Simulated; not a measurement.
# ZnO: the cost of one run

Method: DFT PBEsol, scalar-relativistic, plane waves, PAW.

The COD entry's cell or inner coordinates are ideal or old and differ from later refinements, so a difference from it is no clean test against experiment.

2 further runs of the same task are left out: 2 set aside as unsound or not needed.

## (1) The structure to begin with

Symmetry: P6_3mc, No. 186, hexagonal system. The conventional cell has a = 3.114 Å, b = 3.114 Å, c = 4.983 Å, α = 90.00°, β = 90.00°, γ = 120.00°. Al (site symmetry 3m) is surrounded by 4 N at 1.89 to 1.90 Å. Around N (site symmetry 3m) lie 4 Al at 1.89 to 1.90 Å.

Coordinates:

```xyz
4
Lattice="3.1138 0.0000 0.0000 -1.5569 2.6966 0.0000 0.0000 0.0000 4.9834" Properties=species:S:1:pos:R:3 pbc="T T T"
Al    0.0000    1.7978   -0.0050
Al    1.5569    0.8989    2.4867
N     0.0000    1.7978    1.8987
N     1.5569    0.8989    4.3903
```

It is the result of an earlier relaxation at this level (volume 10.46 Å³/atom; gap on the mesh: 4.09 eV).

## (2) The film's bulk: ZnO

Relaxed beforehand at this level: -1921.0645 eV/atom, gap on the mesh 0.70 eV.

```yaml
crystal:
  lattice:
    - [-1.61503, -2.79731, 0.00000]
    - [3.23006, 0.00000, 0.00000]
    - [0.00000, 0.00000, 5.21411]
  atoms:
    - { symbol: Zn, position: [0.33333, 0.66667, 0.00003] }
    - { symbol: Zn, position: [0.66667, 0.33333, 0.50003] }
    - { symbol: O, position: [0.33333, 0.66667, 0.37898] }
    - { symbol: O, position: [0.66667, 0.33333, 0.87898] }
```


## (3) The film's bulk on the base's lattice

The (100) plane of ZnO is fitted to the (100) plane of AlN, a strain of -3.6 % along x and -4.4 % along y; the third vector and the atoms relax.

File input.yaml:

```yaml
crystal:
  lattice:
    - [3.1138126617, 0.0, 0.0]
    - [0.0, 4.9833864624, 0.0]
    - [1.5569063308, 0.0, 2.9382250771]
  atoms:
    - { symbol: Zn, position: [0.3333333333, -3.26535e-05, 0.3333333333] }
    - { symbol: Zn, position: [0.6666666667, 0.4999673465, 0.6666666667] }
    - { symbol: O, position: [0.3333333333, 0.6210226535, 0.3333333333] }
    - { symbol: O, position: [0.6666666667, 0.1210226535, 0.6666666667] }
basis:
  ecutwfc: 420
kpoints:
  mp_grid: { grid: [10, 6, 10] }
hamiltonian:
  xc: pbesol
scf:
  occupations: { method: gaussian, width: 0.02 }
output:
  forces: true
  stress: true
  eigenvalues: true
relax:
  adjacent_minimum: "off"
  f_tol: 0.01
  max_steps: 50
  cell: { fix: [a, b, gamma], stress_tol: 0.1 }
```

Launch:

```
dft run input.yaml --threads 4 --pin off --max-ram 10240MiB --backend cpu --events-out ev --progress --plain --runs-dir out
```

What time and memory should one allow on 4 threads of Intel Xeon Platinum 8259CL at 2.50GHz (Skylake/Cascade Lake), shared host?

About 16 s, with a peak of 0.55 GiB.
